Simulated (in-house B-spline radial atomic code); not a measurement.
**Ds⁵⁺: density, ELF and screening along the radius**

Aim: the shell structure of Ds⁵⁺ in the radial density, the electron localisation function and the screened nuclear charge, under several settings.

The numbers are computed with in-house B-spline radial atomic code version 1 (several methods, spin-polarised, as named in each step; spherical all-electron atom at the radial basis limit), except any that are marked as measured or tabulated.

## Step 1: Starting point

| Property | Result |
| --- | --- |
| element | darmstadtium (Z = 110) |
| charge | +5 |
| electrons | 105 |
| configuration | [Rn] 5f14 6d5 |
| nucleus | point (non-relativistic runs) or finite (X2C runs) |

The outer shells:

[Rn] 5f14 6d5
```
[Rn] core
5f [↑↓][↑↓][↑↓][↑↓][↑↓][↑↓][↑↓]
6d [↑ ][↑ ][↑ ][↑ ][↑ ]
```

Where spins are not typed, each open shell is filled with up spins first.

## Step 2: Hartree-Fock, X2C, [Rn] 5f14 6d5

Settings of the run:

```ini
Z = 110
electrons = 105.0
configuration = [Rn] 5f14 6d5
hamiltonian = x2c
method = hf
spin_polarised = True
nucleus = fermi
rms_radius = 6.0522139476378785
mass_number = 282
atomic_mass = 282.166174
speed_of_light = 137.035999084
```

Command:

```console
$ python run_scf.py task.json out
```

One command runs all members of the session, one after another, from task.json.

From the run's result record (rounded, not every field):

```text
status: converged
scf [iteration, energy, orbital gradient]:
  - [1, -44745.356199, 3.0]
  - [2, -44755.8236143, 0.284]
  - [3, -44756.7109133, 0.109]
  - [4, -44756.788109, 0.0453]
  - [5, -44756.7994904, 0.01]
  - [6, -44756.8002837, 0.00145]
  - [7, -44756.8003008, 0.000569]
  - [8, -44756.8003081, 9.82e-05]
  - [9, -44756.8003082, 5.13e-06]
  - [10, -44756.8003082, 2.28e-07]
energy [hartree]: {"total": -44756.8003082, "kinetic": 62605.6159716, "nuclear": -122632.02666, "coulomb": 15945.4031197, "exact_exchange": -675.792739318}
orbitals [hartree, bohr; first row names the columns]:
  - ["name", "occ", "eps", "<r>", "<r^2>", "<1/r>", "r_max"]
  - ["1s up", 1.0, -6728.2401, 0.0091025, 0.00012564, 221.16, 0.0043871]
  - ["1s down", 1.0, -6728.2426, 0.0091025, 0.00012564, 221.16, 0.0043871]
  - ["2s up", 1.0, -1365.6693, 0.041349, 0.002107, 55.022, 0.035247]
  - ["2s down", 1.0, -1365.6544, 0.041349, 0.002107, 55.023, 0.035247]
  - ["2p up", 3.0, -1057.5875, 0.041348, 0.0021252, 31.999, 0.03141]
  - ["2p down", 3.0, -1057.5696, 0.041348, 0.0021252, 31.999, 0.03141]
  - ["3s up", 1.0, -369.59683, 0.1101, 0.014064, 18.479, 0.10271]
  - ["3s down", 1.0, -369.59386, 0.1101, 0.014064, 18.479, 0.10271]
  - ["3p up", 3.0, -286.31612, 0.11823, 0.016376, 12.552, 0.10941]
  - ["3p down", 3.0, -286.31211, 0.11823, 0.016375, 12.552, 0.10941]
  - ["3d up", 5.0, -226.6577, 0.11065, 0.014314, 10.828, 0.091324]
  - ["3d down", 5.0, -226.64481, 0.11066, 0.014315, 10.827, 0.091329]
  - ["4s up", 1.0, -107.93673, 0.23676, 0.063497, 7.59, 0.22813]
  - ["4s down", 1.0, -107.92201, 0.23677, 0.063501, 7.5893, 0.22814]
  - ["4p up", 3.0, -80.569655, 0.26158, 0.077932, 5.643, 0.25112]
  - ["4p down", 3.0, -80.556216, 0.26159, 0.077932, 5.6426, 0.25114]
  - ["4d up", 5.0, -57.845135, 0.27255, 0.085477, 4.9027, 0.25593]
  - ["4d down", 5.0, -57.822455, 0.2726, 0.085504, 4.9016, 0.25598]
  - ["5s up", 1.0, -29.763486, 0.47377, 0.25105, 3.3647, 0.45756]
  - ["5s down", 1.0, -29.723863, 0.47389, 0.25121, 3.3644, 0.45754]
  - ["5p up", 3.0, -20.633078, 0.53938, 0.32654, 2.6156, 0.51583]
  - ["5p down", 3.0, -20.594426, 0.53983, 0.32707, 2.6127, 0.51606]
  - ["4f up", 7.0, -37.422834, 0.25978, 0.077792, 4.5056, 0.21616]
  - ["4f down", 7.0, -37.41358, 0.25976, 0.077775, 4.506, 0.21615]
  - ["5d up", 5.0, -12.354528, 0.61534, 0.42906, 2.184, 0.5722]
  - ["5d down", 5.0, -12.31178, 0.61593, 0.42961, 2.1801, 0.57301]
  - ["6s up", 1.0, -7.2961299, 0.99438, 1.103, 1.4319, 0.92563]
  - ["6s down", 1.0, -7.1306647, 0.9769, 1.0636, 1.4669, 0.91755]
  - ["6p up", 3.0, -4.7895178, 1.2065, 1.6246, 1.091, 1.1042]
  - ["6p down", 3.0, -4.4499969, 1.1827, 1.5626, 1.1218, 1.089]
  - ["5f up", 7.0, -4.8443894, 0.75247, 0.66006, 1.7219, 0.64087]
  - ["5f down", 7.0, -4.8004265, 0.74227, 0.63921, 1.7398, 0.63957]
  - ["6d up", 5.0, -2.5469229, 1.5868, 2.8281, 0.80355, 1.4057]
sum_r [bohr^k]: {"-1": 1208.061, "1": 48.66822, "2": 44.54519}
specific_mass_shift [hartree m_e]: -20427.62
radius_at_0.001 [bohr]: 3.19
radius_enclosing_fraction [bohr]: {"0.5": 0.2976, "0.9": 1.091, "0.99": 2.061}
slater [hartree]:
  F0(6p up,6p up): 0.74495
  F2(6p up,6p up): 0.41019
  F0(6p up,6p down): 0.75213
  F2(6p up,6p down): 0.41318
  F0(6p up,6d up): 0.63346
  F2(6p up,6d up): 0.32257
  G1(6p up,6d up): 0.36677
  G3(6p up,6d up): 0.23346
  F0(6p down,6p down): 0.75959
  F2(6p down,6p down): 0.41657
  F0(6p down,6d up): 0.6373
  F2(6p down,6d up): 0.32073
  F0(6d up,6d up): 0.56716
  F2(6d up,6d up): 0.30973
  F4(6d up,6d up): 0.21099
```

Wall time 0.47 s (1 thread, shared host).

radius_at_0.001 is where the density falls to 0.001 electrons per bohr³.

The record's radial tables, every 2nd point:

```tsv
r (bohr)	4πr²n (1/bohr)	ELF	screened charge r·V (e)	reduced gradient s	4πr²(n↑−n↓)
0.00254	178.6	0.9974	107.3	0.7996	-0.003467
0.00394	196.9	0.9873	106.0	0.7924	-0.003520
0.00612	186.4	0.9078	104.2	0.8321	-0.003286
0.00949	154.7	0.5088	101.6	0.8029	-0.004133
0.0147	149.7	0.3136	98.03	0.4563	-0.006611
0.0229	205.0	0.6513	92.97	0.2916	0.006128
0.0355	224.9	0.7134	86.32	0.4459	0.09335
0.0550	178.1	0.3375	77.88	0.3698	0.2562
0.0854	224.2	0.6580	67.24	0.2266	0.1695
0.133	170.0	0.4231	55.06	0.4170	-0.04191
0.206	174.2	0.6220	42.06	0.1820	0.4182
0.319	101.9	0.4473	30.02	0.5266	-0.02649
0.495	71.90	0.5919	19.47	0.2143	0.9399
0.769	43.26	0.4897	11.36	0.4705	-0.2727
1.19	18.29	0.5536	6.927	0.5608	3.787
1.85	4.562	0.4431	5.271	1.170	3.030
2.87	0.3234	0.05719	5.010	3.896	0.3043
4.46	0.002272	0.0001696	5.000	29.48	0.002263
```

## Step 3: r2SCAN, X2C, [Rn] 5f14 6d5

Changes to the settings of step 2:

```diff
@@ -4,3 +4,3 @@
 hamiltonian = x2c
-method = hf
+method = r2scan
 spin_polarised = True
```

Results of the run:

```text
status: converged
scf [iteration, energy, orbital gradient]:
  - [1, -44769.5471049, 0.273]
  - [2, -44769.5734427, 0.00264]
  - [3, -44769.5734668, 0.00113]
  - [4, -44769.5734696, 0.00056]
  - [5, -44769.5734704, 4.2e-05]
  - [6, -44769.5734704, 1.2e-05]
  - [7, -44769.5734704, 1.95e-06]
  - [8, -44769.5734704, 1.12e-06]
  - [9, -44769.5734704, 9.47e-08]
energy [hartree]: {"total": -44769.5734704, "kinetic": 62651.72069, "nuclear": -122676.205343, "coulomb": 15943.4460743, "xc": -688.534891784}
orbitals [hartree, bohr; first row names the columns]:
  - ["name", "occ", "eps", "<r>"]
  - ["1s up", 1.0, -6688.4478, 0.0091096]
  - ["1s down", 1.0, -6688.4487, 0.0091096]
  - ["2s up", 1.0, -1351.2304, 0.041369]
  - ["2s down", 1.0, -1351.2184, 0.041368]
  - ["2p up", 3.0, -1045.9739, 0.041351]
  - ["2p down", 3.0, -1045.9633, 0.041351]
  - ["3s up", 1.0, -362.52688, 0.11014]
  - ["3s down", 1.0, -362.52534, 0.11014]
  - ["3p up", 3.0, -280.42183, 0.11827]
  - ["3p down", 3.0, -280.41994, 0.11827]
  - ["3d up", 5.0, -221.78908, 0.11062]
  - ["3d down", 5.0, -221.78221, 0.11062]
  - ["4s up", 1.0, -104.23266, 0.23674]
  - ["4s down", 1.0, -104.22543, 0.23676]
  - ["4p up", 3.0, -77.430742, 0.26198]
  - ["4p down", 3.0, -77.425996, 0.26198]
  - ["4d up", 5.0, -55.364096, 0.27317]
  - ["4d down", 5.0, -55.357261, 0.27317]
  - ["5s up", 1.0, -28.048521, 0.47225]
  - ["5s down", 1.0, -28.025142, 0.47236]
  - ["5p up", 3.0, -19.186235, 0.53882]
  - ["5p down", 3.0, -19.167316, 0.53909]
  - ["4f up", 7.0, -35.637045, 0.26051]
  - ["4f down", 7.0, -35.629581, 0.2605]
  - ["5d up", 5.0, -11.304326, 0.61469]
  - ["5d down", 5.0, -11.289294, 0.61459]
  - ["6s up", 1.0, -6.6418291, 0.98148]
  - ["6s down", 1.0, -6.5767626, 0.97117]
  - ["6p up", 3.0, -4.2969287, 1.2027]
  - ["6p down", 3.0, -4.1561249, 1.1829]
  - ["5f up", 7.0, -4.3378582, 0.75218]
  - ["5f down", 7.0, -4.3070269, 0.74594]
  - ["6d up", 5.0, -2.3211493, 1.592]
sum_r [bohr^k]: {"-1": 1208.618, "1": 48.69047, "2": 44.60789}
```

It took 0.57 s on 1 thread, shared host.

Meta-GGA runs start from a PBE run whose iterations are not counted.

The record's radial tables, every 4th point:

```tsv
r (bohr)	4πr²n (1/bohr)	ELF	screened charge r·V (e)	reduced gradient s	4πr²(n↑−n↓)
0.00254	178.7	0.9973	107.3	0.8003	-0.001883
0.00612	186.3	0.9072	104.2	0.8322	-0.002073
0.0147	149.8	0.3142	98.03	0.4563	-0.003924
0.0355	224.9	0.7130	86.32	0.4459	0.09057
0.0856	224.4	0.6593	67.18	0.2278	0.1742
0.206	174.1	0.6217	42.07	0.1822	0.4397
0.497	72.00	0.5959	19.39	0.2173	0.9810
1.20	17.96	0.5543	6.879	0.5670	3.746
2.88	0.3163	0.05545	5.010	3.940	0.2982
```

## Step 4: OLYP, X2C, [Rn] 5f14 6d5

Changes to the settings of step 3:

```diff
@@ -4,3 +4,3 @@
 hamiltonian = x2c
-method = r2scan
+method = optx,lyp
 spin_polarised = True
```

Results of the run:

```text
status: converged
scf [iteration, energy, orbital gradient]:
  - [1, -44774.0877127, 2.96]
  - [2, -44783.0140956, 0.368]
  - [3, -44785.2745885, 0.135]
  - [4, -44785.3910987, 0.0507]
  - [5, -44785.4027299, 0.0141]
  - [6, -44785.4045605, 0.00165]
  - [7, -44785.4045873, 0.000383]
  - [8, -44785.4045906, 2.64e-05]
  - [9, -44785.4045906, 2.98e-06]
  - [10, -44785.4045906, 4.84e-07]
energy [hartree]: {"total": -44785.4045906, "kinetic": 62688.2024988, "nuclear": -122725.440239, "coulomb": 15956.49154, "xc": -704.658390568}
orbitals [hartree, bohr; first row names the columns]:
  - ["name", "occ", "eps", "<r>"]
  - ["1s up", 1.0, -6681.7508, 0.0091095]
  - ["1s down", 1.0, -6681.7513, 0.0091095]
  - ["2s up", 1.0, -1348.9358, 0.041375]
  - ["2s down", 1.0, -1348.9275, 0.041375]
  - ["2p up", 3.0, -1044.4513, 0.041348]
  - ["2p down", 3.0, -1044.4437, 0.041348]
  - ["3s up", 1.0, -361.29199, 0.11018]
  - ["3s down", 1.0, -361.28839, 0.11018]
  - ["3p up", 3.0, -279.57658, 0.11829]
  - ["3p down", 3.0, -279.57291, 0.11829]
  - ["3d up", 5.0, -221.3605, 0.11054]
  - ["3d down", 5.0, -221.35422, 0.11054]
  - ["4s up", 1.0, -103.54303, 0.23676]
  - ["4s down", 1.0, -103.5363, 0.23676]
  - ["4p up", 3.0, -76.910648, 0.26223]
  - ["4p down", 3.0, -76.904403, 0.26223]
  - ["4d up", 5.0, -55.096831, 0.27321]
  - ["4d down", 5.0, -55.089386, 0.27321]
  - ["5s up", 1.0, -27.842891, 0.47028]
  - ["5s down", 1.0, -27.827302, 0.47033]
  - ["5p up", 3.0, -18.959873, 0.53774]
  - ["5p down", 3.0, -18.946831, 0.53783]
  - ["4f up", 7.0, -35.564479, 0.26023]
  - ["4f down", 7.0, -35.557385, 0.26021]
  - ["5d up", 5.0, -11.17588, 0.61404]
  - ["5d down", 5.0, -11.164037, 0.61373]
  - ["6s up", 1.0, -6.5929469, 0.97522]
  - ["6s down", 1.0, -6.533257, 0.96722]
  - ["6p up", 3.0, -4.2492532, 1.1961]
  - ["6p down", 3.0, -4.1320367, 1.1835]
  - ["5f up", 7.0, -4.3259477, 0.75073]
  - ["5f down", 7.0, -4.3001801, 0.7451]
  - ["6d up", 5.0, -2.3075314, 1.5897]
sum_r [bohr^k]: {"-1": 1209.169, "1": 48.61341, "2": 44.44763}
```

Wall time 0.41 s (1 thread, shared host).

Fields along the radius, from the same record (one point in 4):

```tsv
r (bohr)	4πr²n (1/bohr)	ELF	screened charge r·V (e)	reduced gradient s	4πr²(n↑−n↓)
0.00254	178.7	0.9974	107.3	0.8006	-0.001509
0.00612	186.2	0.9071	104.2	0.8323	-0.001677
0.0147	149.8	0.3145	98.03	0.4561	-0.002644
0.0355	224.9	0.7125	86.31	0.4456	0.09078
0.0855	224.2	0.6580	67.19	0.2279	0.1765
0.206	174.1	0.6213	42.04	0.1840	0.4411
0.496	72.01	0.5926	19.40	0.2196	0.9739
1.19	18.28	0.5503	6.916	0.5647	3.712
2.88	0.3129	0.05394	5.011	3.879	0.2918
```

## Step 5: Hartree-Fock, X2C, [Rn] 5f13 6d5 6f1

Changes to the settings of step 4:

```diff
@@ -2,5 +2,5 @@
 electrons = 105.0
-configuration = [Rn] 5f14 6d5
+configuration = [Rn] 5f13 6d5 6f1
 hamiltonian = x2c
-method = optx,lyp
+method = hf
 spin_polarised = True
```

Results of the run:

```text
status: converged
scf [iteration, energy, orbital gradient]:
  - [1, -44740.2118333, 3.0]
  - [2, -44751.9490071, 0.326]
  - [3, -44753.3028508, 0.109]
  - [4, -44753.407325, 0.0459]
  - [5, -44753.421854, 0.0102]
  - [6, -44753.4229311, 0.00185]
  - [7, -44753.4229644, 0.000665]
  - [8, -44753.4229749, 0.000107]
  - [9, -44753.422975, 5.97e-06]
  - [10, -44753.422975, 3.75e-07]
energy [hartree]: {"total": -44753.422975, "kinetic": 62603.757253, "nuclear": -122575.869876, "coulomb": 15892.8311473, "exact_exchange": -674.141499687}
orbitals [hartree, bohr; first row names the columns]:
  - ["name", "occ", "eps", "<r>"]
  - ["1s up", 1.0, -6728.7591, 0.0091025]
  - ["1s down", 1.0, -6728.7617, 0.0091025]
  - ["2s up", 1.0, -1366.2105, 0.04135]
  - ["2s down", 1.0, -1366.1931, 0.041349]
  - ["2p up", 3.0, -1058.1293, 0.041349]
  - ["2p down", 3.0, -1058.1085, 0.041348]
  - ["3s up", 1.0, -370.16986, 0.1101]
  - ["3s down", 1.0, -370.14686, 0.1101]
  - ["3p up", 3.0, -286.8906, 0.11823]
  - ["3p down", 3.0, -286.86206, 0.11823]
  - ["3d up", 5.0, -227.23248, 0.11065]
  - ["3d down", 5.0, -227.19103, 0.11065]
  - ["4s up", 1.0, -108.4978, 0.23674]
  - ["4s down", 1.0, -108.46969, 0.23676]
  - ["4p up", 3.0, -81.12608, 0.26156]
  - ["4p down", 3.0, -81.101104, 0.26155]
  - ["4d up", 5.0, -58.401269, 0.27252]
  - ["4d down", 5.0, -58.363777, 0.27253]
  - ["5s up", 1.0, -30.319742, 0.47343]
  - ["5s down", 1.0, -30.2126, 0.47325]
  - ["5p up", 3.0, -21.17642, 0.5385]
  - ["5p down", 3.0, -21.049631, 0.53864]
  - ["4f up", 7.0, -37.985942, 0.25971]
  - ["4f down", 7.0, -37.945702, 0.25997]
  - ["5d up", 5.0, -12.875976, 0.61288]
  - ["5d down", 5.0, -12.713841, 0.61343]
  - ["6s up", 1.0, -7.6847432, 0.98317]
  - ["6s down", 1.0, -7.4659838, 0.96764]
  - ["6p up", 3.0, -5.1070424, 1.1843]
  - ["6p down", 3.0, -4.7222422, 1.1636]
  - ["5f up", 7.0, -5.3183874, 0.74087]
  - ["5f down", 6.0, -5.2126798, 0.73271]
  - ["6d up", 5.0, -2.7714426, 1.534]
  - ["6f up", 1.0, -1.2474008, 2.6018]
sum_r [bohr^k]: {"-1": 1207.552, "1": 49.94941, "2": 49.91028}
```

Wall time 0.65 s (1 thread, shared host).

Fields along the radius, from the same record (one point in 4):

```tsv
r (bohr)	4πr²n (1/bohr)	ELF	screened charge r·V (e)	reduced gradient s	4πr²(n↑−n↓)
0.00288	186.1	0.9961	106.9	0.7916	-0.003753
0.00724	175.0	0.8020	103.3	0.8435	-0.003601
0.0182	171.3	0.4460	95.80	0.3133	-0.005263
0.0457	193.5	0.4738	81.72	0.4852	0.2125
0.115	201.6	0.6081	59.23	0.4044	0.2948
0.288	130.1	0.6027	32.79	0.4698	0.06081
0.723	47.70	0.5156	12.61	0.4593	1.389
1.82	4.933	0.3924	5.510	1.091	3.426
4.56	0.05302	0.002854	5.003	5.575	0.05302
```

## Step 6: Results

| run | total energy (hartree) | highest level (eV) | radius holding 50 / 90 / 99 % (bohr) | radius at n = 0.001 (bohr) | ELF minima on the full grid (bohr) |
| --- | --- | --- | --- | --- | --- |
| Hartree-Fock, X2C, [Rn] 5f14 6d5 | -44756.8003 | -69.305 | 0.298 / 1.09 / 2.06 | 3.19 | 0.015, 0.055, 0.17, 0.40, 0.96 |
| r2SCAN, X2C, [Rn] 5f14 6d5 | -44769.5735 | -63.162 | 0.298 / 1.09 / 2.06 | 3.19 | 0.015, 0.055, 0.17, 0.40, 0.96 |
| OLYP, X2C, [Rn] 5f14 6d5 | -44785.4046 | -62.791 | 0.298 / 1.09 / 2.06 | 3.20 | 0.015, 0.055, 0.17, 0.40, 0.96 |
| Hartree-Fock, X2C, [Rn] 5f13 6d5 6f1 | -44753.4230 | -33.944 | 0.298 / 1.11 / 2.29 | 3.75 | 0.014, 0.058, 0.14, 0.36, 0.91 |

In the first run ELF has 5 minima on the grid, which mark the borders between shells. On the record's full grid the screened charge (r times the electrostatic potential) falls from 109.8 near the nucleus to 5.00 at 5.5 bohr; far out it tends to the net charge, 5. The radius that holds 99 % of the electrons runs from 2.06 bohr (OLYP, X2C, [Rn] 5f14 6d5) to 2.29 bohr (Hartree-Fock, X2C, [Rn] 5f13 6d5 6f1). The grid is coarse (about 25 % a step), so the places of minima are rough. For X2C runs ELF uses the non-relativistic kinetic energy density, and the fields carry no picture-change correction.
